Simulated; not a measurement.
# AlGeH5 (singlet): one geometry, many settings at distance Ge1–Al2 = 4.053 Å

What do other methods and options give for AlGeH5 (singlet) at this geometry, and how long do they take?

Method: the settings change from run to run; program: unnamed code, Gaussian basis.

19 further runs of the same task are left out: 2 for a mislabelled method, 11 that didn't finish, 6 set aside as unsound or not needed.

### Step 1. The geometry

The geometry derives from a PBE0/def2-TZVP stationary point (not a proven minimum). One bond is set to the value named and the two fragments are kept rigid. No spin-orbit coupling is included. The filled d shell of Ge may be among the frozen orbitals whatever the setting's name suggests; the logs give the count.

7 atoms, charge 0, spin multiplicity 1.

Atoms are counted from 1 here; the program's logs count them from 0.

Bond lengths: Ge1–H3 1.541 Å, Ge1–H4 1.543 Å, Ge1–H5 1.543 Å, Al2–H6 1.588 Å, Al2–H7 1.588 Å. Angles: H3–Ge1–H4 106.9°, H3–Ge1–H5 106.9°, H4–Ge1–H5 106.0°, H6–Al2–H7 119.3°.

### Step 2. HF/6-31G*

The input, in.yaml:

```yaml
crystal:
  periodic: [false, false, false]
  atoms:
    - {symbol: Ge, position_ang: [0.000000, 0.000877, 1.121553]}
    - {symbol: Al, position_ang: [0.000000, 0.001083, -2.931447]}
    - {symbol: H, position_ang: [0.000000, 1.409003, 1.746487]}
    - {symbol: H, position_ang: [1.232737, -0.738773, 1.682624]}
    - {symbol: H, position_ang: [-1.232737, -0.738773, 1.682624]}
    - {symbol: H, position_ang: [0.000000, 1.358233, -3.755476]}
    - {symbol: H, position_ang: [0.000000, -1.381856, -3.712205]}
basis:
  gaussian: {orbitals: "6-31G*"}
magnetization: {spin_polarized: false}
hamiltonian: {xc: hf}
scf: {lower_state_search: full}
output: {forces: true, orbitals: {seedname: orbitals}}
```

The run is started by

```bash
$ dft run in.yaml --threads 1 --pin off --events-out ev --progress --plain --max-ram 2393MiB
```

The program printed:

```text
Functional definition: HF
  name "HF"
  cite "Fock, Z. Phys. 61, 126 (1930) doi:10.1007/BF01340294"
  parent pbe
  exchange = exact_x
  correlation = 0
635 factors; integrals over basis functions are off by at most 6.0e-4 eV
mean field evaluation 1: about -63122.4599 eV, gradient 1.2e1 eV
mean field evaluation 2: about -63122.4772 eV, gradient 1.3e1 eV
mean field evaluation 4: about -63123.8197 eV, gradient 2.6e0 eV
mean field evaluation 8: about -63123.8496 eV, gradient 2.6e-4 eV
mean field -63123.84958358 eV, -2319.7586853145 hartree, gradient 1.9e-5 eV, S^2 0.000000; 0 other end points of the search recorded, 0 dependent functions left out
the calculation of the forces begins
reference -63123.84958358 eV, -2319.7586853145 hartree; 25, 25 occupied and 39, 39 virtual orbitals, 635 factors
Total energy: -63123.84958358 eV, -2319.7586853145 hartree
Atom 0 at     0.000000     0.000877     1.121553 Å, force     0.000000    -0.109434    -1.156188 eV/Å
Atom 1 at     0.000000     0.001083    -2.931447 Å, force     0.000000    -0.010189     1.244936 eV/Å
Atom 2 at     0.000000     1.409003     1.746487 Å, force     0.000000     0.136291    -0.206580 eV/Å
Atom 3 at     1.232737    -0.738773     1.682624 Å, force     0.096628    -0.017139    -0.208988 eV/Å
Atom 4 at    -1.232737    -0.738773     1.682624 Å, force    -0.096628    -0.017139    -0.208987 eV/Å
Atom 5 at     0.000000     1.358233    -3.755476 Å, force    -0.000000    -0.028899     0.272151 eV/Å
Atom 6 at     0.000000    -1.381856    -3.712205 Å, force     0.000000     0.046509     0.263656 eV/Å
Dipole moment:     0.000000     0.006843    -0.464260 e Å
```

Wall time 0.57 s (1 thread of AMD EPYC 9R45, shared host).

### Step 3. CCSD(T)/def2-SVP

in.yaml, as its differences from that of step 2:

```diff
@@ -11,6 +11,5 @@
 basis:
-  gaussian: {orbitals: "6-31G*"}
+  gaussian: {orbitals: def2-SVP, point_charges: [{charge: 0.50, position_ang: [4.763, 0.082, -0.777]}]}
 magnetization: {spin_polarized: false}
-hamiltonian: {xc: hf}
-scf: {lower_state_search: full}
-output: {forces: true, orbitals: {seedname: orbitals}}
+hamiltonian: {xc: {name: r2SCAN}}
+correlation: {method: ccsd_t, electrons: outside_noble_gas}
```

The command is unchanged.

The program printed, shortened:

```text
Functional definition: r2SCAN
  name "r2SCAN"
  cite "Furness, Kaplan, Ning, Perdew & Sun, J. Phys. Chem. Lett. 11, 8208 (2020) doi:10.1021/acs.jpclett.0c02405"
  cite "Furness, Kaplan, Ning, Perdew & Sun, J. Phys. Chem. Lett. 11, 9248 (2020) doi:10.1021/acs.jpclett.0c03077"
  parent r2scan
[...]
732 factors; integrals over basis functions are off by at most 1.4e-3 eV
[...]
mean field -63183.21776851 eV, -2321.9404258694 hartree, gradient 8.8e-6 eV, S^2 0.000000; 0 other end points of the search recorded, 0 dependent functions left out; unrestricted orbitals would lower it
[...]
unrestricted determinant -63123.70384622 eV, -2319.7533295654 hartree, S^2 0.7902
19 core orbitals not correlated: weight in the atoms' cores, before any rotation towards them, 0.999 or more for the frozen orbitals, at most 0.000 for the correlated occupied ones
reference -63122.26986739 eV, -2319.7006318154 hartree; 6, 6 occupied and 50, 50 virtual orbitals, 732 factors
second order -5.09649569 eV of doubles, -0.36095782 eV of singles
cycle   1  -6.20004559 eV  change   -7.6e-1 eV  update   8.9e-2
[...]
cycle  11  -6.59785057 eV  change    1.4e-6 eV  update   7.7e-6
perturbative correction -0.24653084 eV, -0.0090598414 hartree
WARN: these amplitudes may be one of several solutions (largest doubles amplitude 0.29, level shift 0.04 eV)
Total energy: -63129.11424881 eV, -2319.9521581931 hartree
```

Run time: 2.3 s. Hardware: 1 thread of AMD EPYC 9R45, shared host.

From the report: correlation -6.8444 eV; T1 0.024; largest double amplitude 0.29. The orbitals are Kohn-Sham ones, so correlation energy and T1 don't compare with those on Hartree-Fock orbitals. The report flags that the cluster equations may have other roots.

### Step 4. HF/cc-pVDZ

in.yaml, as its differences from that of step 3:

```diff
@@ -11,5 +11,6 @@
 basis:
-  gaussian: {orbitals: def2-SVP, point_charges: [{charge: 0.50, position_ang: [4.763, 0.082, -0.777]}]}
+  gaussian: {orbitals: cc-pVDZ}
 magnetization: {spin_polarized: false}
-hamiltonian: {xc: {name: r2SCAN}}
-correlation: {method: ccsd_t, electrons: outside_noble_gas}
+hamiltonian: {xc: hf}
+scf: {lower_state_search: off}
+output: {orbitals: {seedname: orbitals}}
```

The command is unchanged.

The program printed:

```text
Functional definition: HF
  name "HF"
  cite "Fock, Z. Phys. 61, 126 (1930) doi:10.1007/BF01340294"
  parent pbe
  exchange = exact_x
  correlation = 0
these checks for a lower state are left out or cut short: stability, starts, cluster_reference, orbital_swaps, neighbouring_geometries, increment
721 factors; integrals over basis functions are off by at most 1.1e-3 eV
mean field evaluation 1: about -63129.9221 eV, gradient 1.3e1 eV
mean field evaluation 2: about -63129.9239 eV, gradient 1.3e1 eV
mean field evaluation 4: about -63131.3856 eV, gradient 1.7e0 eV
mean field evaluation 8: about -63131.4137 eV, gradient 7.2e-5 eV
mean field -63131.41374253 eV, -2320.0366630286 hartree, gradient 1.4e-6 eV, S^2 0.000000; 0 other end points of the search recorded, 0 dependent functions left out
reference -63131.41374253 eV, -2320.0366630286 hartree; 25, 25 occupied and 45, 45 virtual orbitals, 721 factors
Total energy: -63131.41374253 eV, -2320.0366630286 hartree
Checks for a lower state left out: stability, starts, cluster_reference, orbital_swaps, neighbouring_geometries, increment
```

Run time: 0.39 s. Hardware: 1 thread of AMD EPYC 9R45, shared host.

### Step 5. BCCD(T) on RHF/cc-pVDZ

in.yaml, as its differences from that of step 4:

```diff
@@ -13,4 +13,3 @@
 magnetization: {spin_polarized: false}
-hamiltonian: {xc: hf}
+correlation: {method: bccd_t, electrons: outside_noble_gas}
 scf: {lower_state_search: off}
-output: {orbitals: {seedname: orbitals}}
```

Launched as before.

The program printed, shortened:

```text
Functional definition: HF
  name "HF"
  cite "Fock, Z. Phys. 61, 126 (1930) doi:10.1007/BF01340294"
  parent pbe
[...]
721 factors; integrals over basis functions are off by at most 1.1e-3 eV
[...]
mean field -63131.41374253 eV, -2320.0366630286 hartree, gradient 1.4e-6 eV, S^2 0.000000; 0 other end points of the search recorded, 0 dependent functions left out
19 core orbitals not correlated: weight in the atoms' cores, before any rotation towards them, 0.999 or more for the frozen orbitals, at most 0.000 for the correlated occupied ones
reference -63131.41374253 eV, -2320.0366630286 hartree; 6, 6 occupied and 45, 45 virtual orbitals, 721 factors
second order -4.79602436 eV of doubles, -0.00000000 eV of singles
cycle   1  -5.75660534 eV  change   -9.6e-1 eV  update   1.0e-1
[...]
cycle  11  -6.21609393 eV  change    1.4e-7 eV  update   3.0e-6
perturbative correction -0.22959013 eV, -0.0084372818 hartree
Total energy: -63137.85942659 eV, -2320.2735375490 hartree
Checks for a lower state left out: stability, starts, cluster_reference, orbital_swaps, neighbouring_geometries, increment
```

It took 0.72 s on 1 thread of AMD EPYC 9R45, shared host.

From the report: correlation -6.4457 eV; largest double amplitude 0.30.

### Step 6. CCSDT/6-31G

in.yaml, as its differences from that of step 5:

```diff
@@ -11,5 +11,7 @@
 basis:
-  gaussian: {orbitals: cc-pVDZ}
+  gaussian: {orbitals: 6-31G}
 magnetization: {spin_polarized: false}
-correlation: {method: bccd_t, electrons: outside_noble_gas}
+hamiltonian: {xc: {name: B3LYP}}
+correlation: {method: ccsdt, electrons: outside_noble_gas}
 scf: {lower_state_search: off}
+output: {forces: true}
```

The command is unchanged.

The program printed, shortened:

```text
Functional definition: B3LYP
  name "B3LYP"
  cite "Stephens, Devlin, Chabalowski & Frisch, J. Phys. Chem. 98, 11623 (1994) doi:10.1021/j100096a001"
  cite "Becke, Phys. Rev. A 38, 3098 (1988) doi:10.1103/PhysRevA.38.3098"
  cite "Lee, Yang & Parr, Phys. Rev. B 37, 785 (1988) doi:10.1103/PhysRevB.37.785"
  cite "Vosko, Wilk & Nusair, Can. J. Phys. 58, 1200 (1980) doi:10.1139/p80-159"
[...]
975 factors; integrals over basis functions are off by at most 1.5e-7 eV
[...]
mean field -63185.02007984 eV, -2322.0066595892 hartree, gradient 2.2e-6 eV, S^2 0.000000; 0 other end points of the search recorded, 0 dependent functions left out; unrestricted orbitals would lower it
19 core orbitals not correlated: weight in the atoms' cores, before any rotation towards them, 0.998 or more for the frozen orbitals, at most 0.001 for the correlated occupied ones
[...]
cycle  15  -4.63219987 eV  change   -2.0e-7 eV  update   4.2e-7
WARN: these amplitudes may be one of several solutions (largest doubles amplitude 0.37, level shift 0.13 eV)
[...]
Total energy: -63125.76030671 eV, -2319.8289030945 hartree
Atom 0 at     0.000000     0.000877     1.121553 Å, force     0.000000    -0.073261    -0.741754 eV/Å
Atom 1 at     0.000000     0.001083    -2.931447 Å, force    -0.000000     0.003626     1.368574 eV/Å
Atom 2 at     0.000000     1.409003     1.746487 Å, force     0.000000     0.515793    -0.042126 eV/Å
Atom 3 at     1.232737    -0.738773     1.682624 Å, force     0.430060    -0.222932    -0.073515 eV/Å
Atom 4 at    -1.232737    -0.738773     1.682624 Å, force    -0.430060    -0.222932    -0.073515 eV/Å
Atom 5 at     0.000000     1.358233    -3.755476 Å, force    -0.000000     0.537241    -0.225989 eV/Å
Atom 6 at     0.000000    -1.381856    -3.712205 Å, force     0.000000    -0.537536    -0.211674 eV/Å
Dipole moment:     0.000000     0.007016    -0.198053 e Å
Checks for a lower state left out: starts, cluster_reference, orbital_swaps, neighbouring_geometries, increment
```

Run time: 6.5 s. Hardware: 1 thread of AMD EPYC 9R45, shared host.

From the report: correlation -4.6322 eV; T1 0.020; largest double amplitude 0.37. The orbitals are Kohn-Sham ones, so correlation energy and T1 don't compare with those on Hartree-Fock orbitals. The report flags that the cluster equations may have other roots.

### Step 7. MP2 on RHF/6-31G

in.yaml, as its differences from that of step 6:

```diff
@@ -13,5 +13,3 @@
 magnetization: {spin_polarized: false}
-hamiltonian: {xc: {name: B3LYP}}
-correlation: {method: ccsdt, electrons: outside_noble_gas}
-scf: {lower_state_search: off}
-output: {forces: true}
+correlation: {method: mp2, electrons: valence}
+accuracy: high
```

Launched as before.

The program printed, shortened:

```text
Functional definition: HF
  name "HF"
  cite "Fock, Z. Phys. 61, 126 (1930) doi:10.1007/BF01340294"
  parent pbe
[...]
1024 factors; integrals over basis functions are off by at most 4.1e-9 eV
[...]
mean field -63121.65987967 eV, -2319.6782151801 hartree, gradient 2.6e-8 eV, S^2 0.000000; 4 other end points of the search recorded, 0 dependent functions left out; unrestricted orbitals would lower it
14 core orbitals not correlated: weight in the atoms' cores, before any rotation towards them, 1.000 or more for the frozen orbitals, at most 0.000 for the correlated occupied ones
reference -63121.65987967 eV, -2319.6782151801 hartree; 11, 11 occupied and 27, 27 virtual orbitals, 1024 factors
second order -7.10442530 eV of doubles, -0.00000000 eV of singles
Total energy: -63128.76430497 eV, -2319.9392979944 hartree
```

Wall time 0.9 s (1 thread of AMD EPYC 9R45, shared host).

### Step 8. NEVPT2(16,9)/STO-3G

in.yaml, as its differences from that of step 7:

```diff
@@ -11,5 +11,4 @@
 basis:
-  gaussian: {orbitals: 6-31G}
-magnetization: {spin_polarized: false}
-correlation: {method: mp2, electrons: valence}
-accuracy: high
+  gaussian: {orbitals: STO-3G}
+hamiltonian: {pseudopotentials: {relativity: scalar}}
+correlation: {method: sc_nevpt2, electrons: all, active_space: {window: {electrons: 16, orbitals: 9}}}
```

The command is unchanged.

The program printed, shortened:

```text
Functional definition: HF
  name "HF"
  cite "Fock, Z. Phys. 61, 126 (1930) doi:10.1007/BF01340294"
  parent pbe
[...]
331 factors; integrals over basis functions are off by at most 6.1e-5 eV
[...]
mean field -62873.99130709 eV, -2310.5765630137 hartree, gradient 5.4e-6 eV, S^2 0.000000; 2 other end points of the search recorded, 0 dependent functions left out; unrestricted orbitals would lower it
reference -62873.99130709 eV, -2310.5765630137 hartree; 25, 25 occupied and 7, 7 virtual orbitals, 331 factors
state -62876.15265573 eV, -2310.6559911112 hartree
state -62876.15265573 eV, -2310.6559911112 hartree; corrected -62877.64371317 eV, -2310.7107864614 hartree
WARN: 5 active orbitals are nearly empty or full. The corrections depend on them more than the energy does, and are more stable in an active space without them
Total energy: -62877.64371317 eV, -2310.7107864614 hartree
Relativity: scalar
```

Wall time 1.3 s (1 thread of AMD EPYC 9R45, shared host).

From the report: 65 determinants; active occupations 2.00, 2.00, 2.00, 2.00, 2.00, 2.00, 2.00, 1.41, 0.59. The report marks this result as in doubt.

### Step 9. CCSD/STO-3G

in.yaml, as its differences from that of step 8:

```diff
@@ -12,3 +12,5 @@
   gaussian: {orbitals: STO-3G}
-hamiltonian: {pseudopotentials: {relativity: scalar}}
-correlation: {method: sc_nevpt2, electrons: all, active_space: {window: {electrons: 16, orbitals: 9}}}
+magnetization: {spin_polarized: false}
+hamiltonian: {xc: {name: r2SCAN}}
+correlation: {method: ccsd, electrons: outside_noble_gas}
+scf: {lower_state_search: off}
```

The command is unchanged.

The program printed, shortened:

```text
Functional definition: r2SCAN
  name "r2SCAN"
  cite "Furness, Kaplan, Ning, Perdew & Sun, J. Phys. Chem. Lett. 11, 8208 (2020) doi:10.1021/acs.jpclett.0c02405"
  cite "Furness, Kaplan, Ning, Perdew & Sun, J. Phys. Chem. Lett. 11, 9248 (2020) doi:10.1021/acs.jpclett.0c03077"
  parent r2scan
[...]
331 factors; integrals over basis functions are off by at most 6.1e-5 eV
[...]
mean field -62461.18594629 eV, -2295.4062458136 hartree, gradient 1.7e-6 eV, S^2 0.000000; 0 other end points of the search recorded, 0 dependent functions left out
19 core orbitals not correlated: weight in the atoms' cores, before any rotation towards them, 0.941 or more for the frozen orbitals, at most 0.028 for the correlated occupied ones
reference -62406.29324609 eV, -2293.3889762888 hartree; 6, 6 occupied and 7, 7 virtual orbitals, 331 factors
second order -2.78630717 eV of doubles, -0.17946524 eV of singles
cycle   1  -3.23519756 eV  change   -9.7e-1 eV  update   1.3e-1
[...]
cycle  14  -4.54821660 eV  change   -3.0e-6 eV  update   1.5e-6
WARN: these amplitudes may be one of several solutions (largest doubles amplitude 0.61, level shift 3.93 eV)
Total energy: -62410.84146268 eV, -2293.5561201659 hartree
Checks for a lower state left out: stability, starts, cluster_reference, orbital_swaps, neighbouring_geometries, increment
```

Wall time 0.66 s (1 thread of AMD EPYC 9R45, shared host).

From the report: correlation -4.5482 eV; T1 0.047; largest double amplitude 0.61. The orbitals are Kohn-Sham ones, so correlation energy and T1 don't compare with those on Hartree-Fock orbitals. The report flags that the cluster equations may have other roots.

### Step 10. MP2 on RHF/cc-pVDZ

in.yaml, as its differences from that of step 9:

```diff
@@ -11,6 +11,5 @@
 basis:
-  gaussian: {orbitals: STO-3G}
+  gaussian: {orbitals: cc-pVDZ}
 magnetization: {spin_polarized: false}
-hamiltonian: {xc: {name: r2SCAN}}
-correlation: {method: ccsd, electrons: outside_noble_gas}
-scf: {lower_state_search: off}
+correlation: {method: mp2, electrons: all}
+accuracy: high
```

Launched as before.

The program printed:

```text
Functional definition: HF
  name "HF"
  cite "Fock, Z. Phys. 61, 126 (1930) doi:10.1007/BF01340294"
  parent pbe
  exchange = exact_x
  correlation = 0
1516 factors; integrals over basis functions are off by at most 4.6e-9 eV
mean field evaluation 1: about -63129.9162 eV, gradient 1.3e1 eV
mean field evaluation 2: about -63129.9233 eV, gradient 1.3e1 eV
mean field evaluation 4: about -63131.3861 eV, gradient 1.7e0 eV
mean field evaluation 8: about -63131.4139 eV, gradient 7.7e-5 eV
mean field evaluation 16: about -63121.4272 eV, gradient 1.1e1 eV
mean field evaluation 32: about -63123.1058 eV, gradient 2.4e-3 eV
mean field -63131.41385029 eV, -2320.0366669890 hartree, gradient 1.5e-8 eV, S^2 0.000000; 4 other end points of the search recorded, 0 dependent functions left out; unrestricted orbitals would lower it
mean field evaluation 64: about -63132.1637 eV, gradient 5.9e-2 eV
reference -63131.41385029 eV, -2320.0366669890 hartree; 25, 25 occupied and 45, 45 virtual orbitals, 1516 factors
second order -5.73310667 eV of doubles, -0.00000000 eV of singles
Total energy: -63137.14695696 eV, -2320.2473547729 hartree
```

Wall time 1.8 s (1 thread of AMD EPYC 9R45, shared host).

### Step 11. The runs in one table

 † marks a result that the program doubts.

| level | correlated | functions | energy (eV) | time |
| --- | --- | --- | --- | --- |
| HF/6-31G* |  | 64 | -63123.8496 | 0.57 s |
| CCSD(T)/def2-SVP (beside a point charge, on r2SCAN orbitals) † | outside noble gas | 75 | -63129.1142 | 2.3 s |
| HF/cc-pVDZ |  | 70 | -63131.4137 | 0.39 s |
| BCCD(T) on RHF/cc-pVDZ | outside noble gas | 70 | -63137.8594 | 0.72 s |
| CCSDT/6-31G (on B3LYP orbitals) † | outside noble gas | 52 | -63125.7603 | 6.5 s |
| MP2 on RHF/6-31G | valence | 52 | -63128.7643 | 0.9 s |
| NEVPT2(16,9)/STO-3G (relativity set) † | all | 32 | -62877.6437 | 1.3 s |
| CCSD/STO-3G (on r2SCAN orbitals) † | outside noble gas | 32 | -62410.8415 | 0.66 s |
| MP2 on RHF/cc-pVDZ | all | 70 | -63137.1470 | 1.8 s |

### Step 12. Outcome

```
quantity                                     value
    runs                                         9
quickest                        HF/cc-pVDZ, 0.39 s
 slowest  CCSDT/6-31G (on B3LYP orbitals) †, 6.5 s
```

In words: Total energies in different bases, with other cores or another treatment of relativity can't be set against each other. CCSDT/6-31G (on B3LYP orbitals) † took 17 times as long as HF/cc-pVDZ; the jobs differ in more than the method.
